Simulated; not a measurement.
# C₃H₈O₂Si: single points with varied inputs, part 2 of 2

Gaussian basis; the settings change from run to run.

### Step 6. SPW92/def2-TZVPD

This run has charge +1, multiplicity 2, atoms shaken by 0.15 Å, a grid of angular degree 23, high accuracy, the search for lower states set to full.

Input file in.yaml:

```yaml
crystal:
  periodic: [false, false, false]
  atoms:
    - {symbol: C, position_ang: [-0.467126, -0.845638, -1.200906]}
    - {symbol: C, position_ang: [0.249400, -0.544788, 0.040540]}
    - {symbol: C, position_ang: [1.741302, -0.150126, 0.353564]}
    - {symbol: O, position_ang: [-0.761928, 0.943911, 0.316214]}
    - {symbol: Si, position_ang: [-1.684177, 1.000301, 1.299174]}
    - {symbol: O, position_ang: [-1.746181, 2.785158, 0.723327]}
    - {symbol: H, position_ang: [-1.744183, -1.527384, -0.991201]}
    - {symbol: H, position_ang: [-0.238632, -0.900782, -1.984744]}
    - {symbol: H, position_ang: [0.135878, -2.354448, -0.886640]}
    - {symbol: H, position_ang: [-0.260692, -1.032485, 1.156251]}
    - {symbol: H, position_ang: [2.486794, -1.065277, 0.070660]}
    - {symbol: H, position_ang: [1.929653, 0.269900, -0.397785]}
    - {symbol: H, position_ang: [1.952488, 0.071769, 1.121067]}
    - {symbol: H, position_ang: [-1.540716, 2.998602, 0.186180]}
basis:
  gaussian: {orbitals: def2-TZVPD, final_grid: {core_spheres: 8, valence_spheres: 7, degree: 23}}
total_charge: 1
magnetization: {spin_polarized: true, initial_magnetization: 1}
hamiltonian: {xc: {name: SPW92}}
accuracy: high
scf: {lower_state_search: full}
```

Started as:

```bash
$ dft run in.yaml --threads 4 --pin off --events-out ev --progress --plain --max-ram 11315MiB
```

The program printed, shortened:

```text
Functional definition: SPW92
  name "SPW92"
  cite "Dirac, Proc. Camb. Phil. Soc. 26, 376 (1930) doi:10.1017/S0305004100016108"
  cite "Slater, Phys. Rev. 81, 385 (1951) doi:10.1103/PhysRev.81.385"
  cite "Perdew & Wang, Phys. Rev. B 45, 13244 (1992) doi:10.1103/PhysRevB.45.13244"
[...]
5062 factors; integrals over basis functions are off by at most 5.1e-9 eV
[...]
mean field -15095.47775700 eV, -554.7485754873 hartree, gradient 8.6e-8 eV, S^2 0.752089; 7 other end points of the search recorded, 0 dependent functions left out
reference -15095.47776375 eV, -554.7485757354 hartree; 28, 27 occupied and 278, 279 virtual orbitals, 5062 factors
Total energy: -15095.47776375 eV, -554.7485757354 hartree
```

It took 33 s on 4 threads of Arm Neoverse V2, shared host; peak memory 3.1 GiB.

⟨S²⟩ 0.752.

### Step 7. wB97X-V/ANO-RCC-VTZP

Options: charge -1, multiplicity 2, atoms shaken by 0.08 Å, high accuracy.

Input file in.yaml:

```yaml
crystal:
  periodic: [false, false, false]
  atoms:
    - {symbol: C, position_ang: [-0.335662, -1.248698, -0.895031]}
    - {symbol: C, position_ang: [0.249256, -0.398975, 0.222772]}
    - {symbol: C, position_ang: [1.535366, -0.354662, 0.225017]}
    - {symbol: O, position_ang: [-0.427230, 0.832602, 0.089148]}
    - {symbol: Si, position_ang: [-1.638663, 1.351294, 1.430337]}
    - {symbol: O, position_ang: [-1.970558, 2.866992, 0.720315]}
    - {symbol: H, position_ang: [-1.545610, -1.584356, -1.004900]}
    - {symbol: H, position_ang: [-0.016601, -0.766566, -1.970302]}
    - {symbol: H, position_ang: [0.151144, -2.302330, -0.951382]}
    - {symbol: H, position_ang: [-0.274849, -1.036630, 0.945551]}
    - {symbol: H, position_ang: [1.817429, -1.263012, 0.257574]}
    - {symbol: H, position_ang: [1.857191, 0.277889, -0.589952]}
    - {symbol: H, position_ang: [1.739179, 0.408213, 1.261877]}
    - {symbol: H, position_ang: [-1.520257, 3.103749, 0.035178]}
basis:
  gaussian: {orbitals: ANO-RCC-VTZP}
total_charge: -1
magnetization: {spin_polarized: true, initial_magnetization: 1}
hamiltonian: {xc: {name: wB97X-V}}
accuracy: high
output: {forces: true}
```

Same command.

The program printed, shortened:

```text
Functional definition: wB97X-V
  name "wB97X-V"
  cite "Mardirossian & Head-Gordon, Phys. Chem. Chem. Phys. 16, 9904 (2014) doi:10.1039/C3CP54374A"
  cite "Becke, J. Chem. Phys. 107, 8554 (1997) doi:10.1063/1.475007"
  cite "Vydrov & Van Voorhis, J. Chem. Phys. 133, 244103 (2010) doi:10.1063/1.3521275"
[...]
      + integral(e_c_pw_opposite_spin*poly(b97_u_opposite, cos0, cos1)) + vv10(b, c)
5737 factors; integrals over basis functions are off by at most 3.6e-9 eV
803 factors; integrals over basis functions are off by at most 1.6e-9 eV
[...]
mean field -15231.41927912 eV, -559.7443342808 hartree, gradient 5.0e-8 eV, S^2 0.757624; 4 other end points of the search recorded, 0 dependent functions left out
[...]
reference -15231.41927912 eV, -559.7443342809 hartree; 29, 28 occupied and 267, 268 virtual orbitals, 5737 factors
Total energy: -15231.41927912 eV, -559.7443342809 hartree
[...]
Atom 4 at    -1.638663     1.351294     1.430337 Å, force     0.988228    -0.848891    -0.642294 eV/Å
Atom 5 at    -1.970558     2.866992     0.720315 Å, force    -4.491045    -1.771345     6.380075 eV/Å
Atom 6 at    -1.545610    -1.584356    -1.004900 Å, force     3.257745     1.730765     0.902328 eV/Å
Atom 7 at    -0.016601    -0.766566    -1.970302 Å, force    -0.945927    -0.967785     2.247960 eV/Å
Atom 8 at     0.151144    -2.302330    -0.951382 Å, force    -0.399068     1.379118     0.284993 eV/Å
Atom 9 at    -0.274849    -1.036630     0.945551 Å, force     0.692774     0.496496     1.804208 eV/Å
Atom 10 at     1.817429    -1.263012     0.257574 Å, force     3.587626    -6.251822     0.430839 eV/Å
Atom 11 at     1.857191     0.277889    -0.589952 Å, force     0.670514    -0.187320    -0.559502 eV/Å
Atom 12 at     1.739179     0.408213     1.261877 Å, force     0.286678    -2.537408    -2.682935 eV/Å
Atom 13 at    -1.520257     3.103749     0.035178 Å, force     4.416287     2.094582    -6.547902 eV/Å
Dipole moment:     0.893645    -0.637193    -0.787423 e Å
```

Wall time 7.2 min (4 threads of Arm Neoverse V2, shared host); peak memory 5.2 GiB.

Largest force 14.540 eV/Å, ⟨S²⟩ 0.758.

### Step 8. CCSD/aug-cc-pVDZ

This run has high accuracy.

Input file in.yaml:

```yaml
crystal:
  periodic: [false, false, false]
  atoms:
    - {symbol: C, position_ang: [-0.334417, -1.256205, -0.992443]}
    - {symbol: C, position_ang: [0.084866, -0.476456, 0.234972]}
    - {symbol: C, position_ang: [1.582183, -0.269908, 0.310658]}
    - {symbol: O, position_ang: [-0.551700, 0.798168, 0.206540]}
    - {symbol: Si, position_ang: [-1.610664, 1.323385, 1.365381]}
    - {symbol: O, position_ang: [-1.966304, 2.812153, 0.762242]}
    - {symbol: H, position_ang: [-1.417290, -1.393529, -1.011809]}
    - {symbol: H, position_ang: [-0.039924, -0.720050, -1.897953]}
    - {symbol: H, position_ang: [0.138435, -2.240904, -1.003023]}
    - {symbol: H, position_ang: [-0.245114, -1.021191, 1.132612]}
    - {symbol: H, position_ang: [2.102598, -1.230130, 0.332496]}
    - {symbol: H, position_ang: [1.929092, 0.293155, -0.559257]}
    - {symbol: H, position_ang: [1.850369, 0.288106, 1.209847]}
    - {symbol: H, position_ang: [-1.535233, 3.064204, -0.061664]}
basis:
  gaussian: {orbitals: aug-cc-pVDZ}
hamiltonian: {xc: {name: HF}}
correlation: {method: ccsd}
accuracy: high
```

Launched as before.

The program printed, shortened:

```text
Functional definition: HF
  name "HF"
  cite "Fock, Z. Phys. 61, 126 (1930) doi:10.1007/BF01340294"
  parent pbe
[...]
4223 factors; integrals over basis functions are off by at most 4.0e-9 eV
[...]
mean field -15157.18148143 eV, -557.0161455361 hartree, gradient 1.9e-8 eV, S^2 0.000000; 0 other end points of the search recorded, 0 dependent functions left out
10 core orbitals not correlated: weight in the atoms' cores, before any rotation towards them, 1.000 or more for the frozen orbitals, at most 0.000 for the correlated occupied ones
reference -15157.18148143 eV, -557.0161455361 hartree; 18, 18 occupied and 186, 186 virtual orbitals, 4223 factors
second order -25.44815435 eV of doubles, -0.00000000 eV of singles
cycle   1  -26.09605930 eV  change   -6.5e-1 eV  update   1.3e-1
[...]
cycle  22  -26.96761744 eV  change  -7.7e-10 eV  update   1.8e-9
Total energy: -15184.14909887 eV, -558.0071871977 hartree
```

Wall time 1.9 min (4 threads of Arm Neoverse V2, shared host); peak memory 8.4 GiB.

T1 0.014.

### Step 9. wPBEh/cc-pVTZ

Set apart from the defaults: a point charge of -1.00 e beside it.

Changes to in.yaml since step 8:

```diff
@@ -18,5 +18,4 @@
 basis:
-  gaussian: {orbitals: aug-cc-pVDZ}
-hamiltonian: {xc: {name: HF}}
-correlation: {method: ccsd}
-accuracy: high
+  gaussian: {orbitals: cc-pVTZ, point_charges: [{charge: -1.00, position_ang: [6.723, 0.417, 0.670]}]}
+hamiltonian: {xc: {name: wPBEh}}
+output: {forces: true}
```

The command is unchanged.

The program printed, shortened:

```text
Functional definition: wPBEh
  name "wPBEh"
  cite "Heyd, Scuseria & Ernzerhof, J. Chem. Phys. 118, 8207 (2003) doi:10.1063/1.1564060"
  cite "Krukau, Vydrov, Izmaylov & Scuseria, J. Chem. Phys. 125, 224106 (2006) doi:10.1063/1.2404663"
  cite "Heyd & Scuseria, J. Chem. Phys. 120, 7274 (2004) doi:10.1063/1.1668634"
  cite "Ernzerhof & Perdew, J. Chem. Phys. 109, 3313 (1998) doi:10.1063/1.476928"
  cite "Perdew, Burke & Ernzerhof, Phys. Rev. Lett. 77, 3865 (1996) doi:10.1103/PhysRevLett.77.3865"
  parent pbe
[...]
1617 factors; their error is unknown
123 factors; integrals over basis functions are off by at most 3.6e-7 eV
[...]
mean field -15207.54248429 eV, -558.8668782553 hartree, gradient 2.1e-5 eV, S^2 0.000000; 0 other end points of the search recorded, 0 dependent functions left out
[...]
Atom 4 at    -1.610664     1.323385     1.365381 Å, force     0.062956    -0.246205     0.125221 eV/Å
Atom 5 at    -1.966304     2.812153     0.762242 Å, force    -0.112204     0.352974    -0.175675 eV/Å
Atom 6 at    -1.417290    -1.393529    -1.011809 Å, force    -0.012355    -0.007083    -0.015111 eV/Å
Atom 7 at    -0.039924    -0.720050    -1.897953 Å, force     0.008543    -0.019517     0.031502 eV/Å
Atom 8 at     0.138435    -2.240904    -1.003023 Å, force     0.003158     0.044111     0.001295 eV/Å
Atom 9 at    -0.245114    -1.021191     1.132612 Å, force    -0.019757     0.010055    -0.025765 eV/Å
Atom 10 at     2.102598    -1.230130     0.332496 Å, force     0.027835     0.089125     0.005117 eV/Å
Atom 11 at     1.929092     0.293155    -0.559257 Å, force     0.036392    -0.039183     0.073608 eV/Å
Atom 12 at     1.850369     0.288106     1.209847 Å, force     0.047599    -0.043973    -0.073167 eV/Å
Atom 13 at    -1.535233     3.064204    -0.061664 Å, force     0.021130    -0.046344     0.079918 eV/Å
Dipole moment:     0.522874    -0.243766    -0.265838 e Å
```

It took 5.5 s on 4 threads of Arm Neoverse V2, shared host; peak memory 1.1 GiB.

Largest force 0.410 eV/Å, dipole 3.05 D.

### Step 10. RPBE/ANO-RCC-VTZP

Set apart from the defaults: D4 dispersion.

Changes to in.yaml since step 9:

```diff
@@ -18,4 +18,3 @@
 basis:
-  gaussian: {orbitals: cc-pVTZ, point_charges: [{charge: -1.00, position_ang: [6.723, 0.417, 0.670]}]}
-hamiltonian: {xc: {name: wPBEh}}
-output: {forces: true}
+  gaussian: {orbitals: ANO-RCC-VTZP}
+hamiltonian: {xc: {name: RPBE}, dispersion: d4}
```

Same command.

The program printed:

```text
Functional definition: RPBE
  name "RPBE"
  cite "Hammer, Hansen & Nørskov, Phys. Rev. B 59, 7413 (1999) doi:10.1103/PhysRevB.59.7413"
  cite "Perdew, Burke & Ernzerhof, Phys. Rev. Lett. 77, 3865 (1996) doi:10.1103/PhysRevLett.77.3865"
  parameter kappa = 0.804
  parameter beta = 0.06672455060314922
  exchange = rpbe_x(kappa = kappa, mu = beta*pi^2/3)
  correlation = pbe_c(beta = beta)
1870 factors; their error is unknown
mean field evaluation 1: about -15217.6258 eV, gradient 1.0e2 eV
mean field evaluation 2: about -15123.1649 eV, gradient 2.2e2 eV
mean field evaluation 4: about -15237.4023 eV, gradient 2.6e1 eV
mean field evaluation 8: about -15238.5118 eV, gradient 2.6e-1 eV
mean field evaluation 16: about -15238.4432 eV, gradient 1.7e-4 eV
mean field -15238.44323234 eV, -560.0024598007 hartree, gradient 4.5e-5 eV, S^2 0.000000; 0 other end points of the search recorded, 0 dependent functions left out
reference -15238.44330930 eV, -560.0024626291 hartree; 28, 28 occupied and 268, 268 virtual orbitals, 1870 factors
Total energy: -15239.55474927 eV, -560.0433072943 hartree
Relativity: scalar
```

Wall time 5.5 s (4 threads of Arm Neoverse V2, shared host).

### Step 11. The runs in one table

| level | charge | multiplicity | geometry | functions | energy (eV) | time |
| --- | --- | --- | --- | --- | --- | --- |
| LC-wPBE/aug-cc-pVDZ | 0 | 1 | relaxed | 214 | -15208.639 | 2.4 s |
| HSE06/cc-pVTZ | 1 | 2 | relaxed | 296 | -15196.928 | 13 s |
| B2PLYP/6-31G | 1 | 2 | scaled | 74 | -15186.907 | 6.5 s |
| r2SCAN/aug-cc-pVDZ | 0 | 1 | relaxed | 214 | -15210.843 | 6.5 s |
| SPW92/def2-TZVPD | 1 | 2 | shaken | 306 | -15095.478 | 33 s |
| wB97X-V/ANO-RCC-VTZP | -1 | 2 | shaken | 296 | -15231.419 | 7.2 min |
| CCSD/aug-cc-pVDZ | 0 | 1 | relaxed | 214 | -15184.149 | 1.9 min |
| wPBEh/cc-pVTZ | 0 | 1 | relaxed, point charge | 296 | -15207.543 | 5.5 s |
| RPBE/ANO-RCC-VTZP | 0 | 1 | relaxed | 296 | -15239.555 | 5.5 s |

### Step 12. What came out

This closing draws on all 2 parts.

```
                                         quantity                          value
                                             runs                              9
                                         quickest     LC-wPBE/aug-cc-pVDZ, 2.4 s
                                          slowest  wB97X-V/ANO-RCC-VTZP, 7.2 min
spread of total energies, same state and geometry                        55.4 eV
                  dipole, same state and geometry                 2.42 to 2.42 D
```

Run time spans a factor of 184, from LC-wPBE/aug-cc-pVDZ to wB97X-V/ANO-RCC-VTZP. The jobs differ in tasks and options as well as level. Total energies at one charge and spin differ by 55 eV between levels, so only differences within one level mean anything. Some of these runs are scalar-relativistic and others not, which shifts the totals of all-electron atoms past neon by several eV an atom and more; core potentials, where a basis has them, take the core out of the total altogether. At the PBE0-D4/def2-TZVP geometry and in the same state, the sound runs without point charges leave forces up to 1.78 eV/Å (r2SCAN/aug-cc-pVDZ).
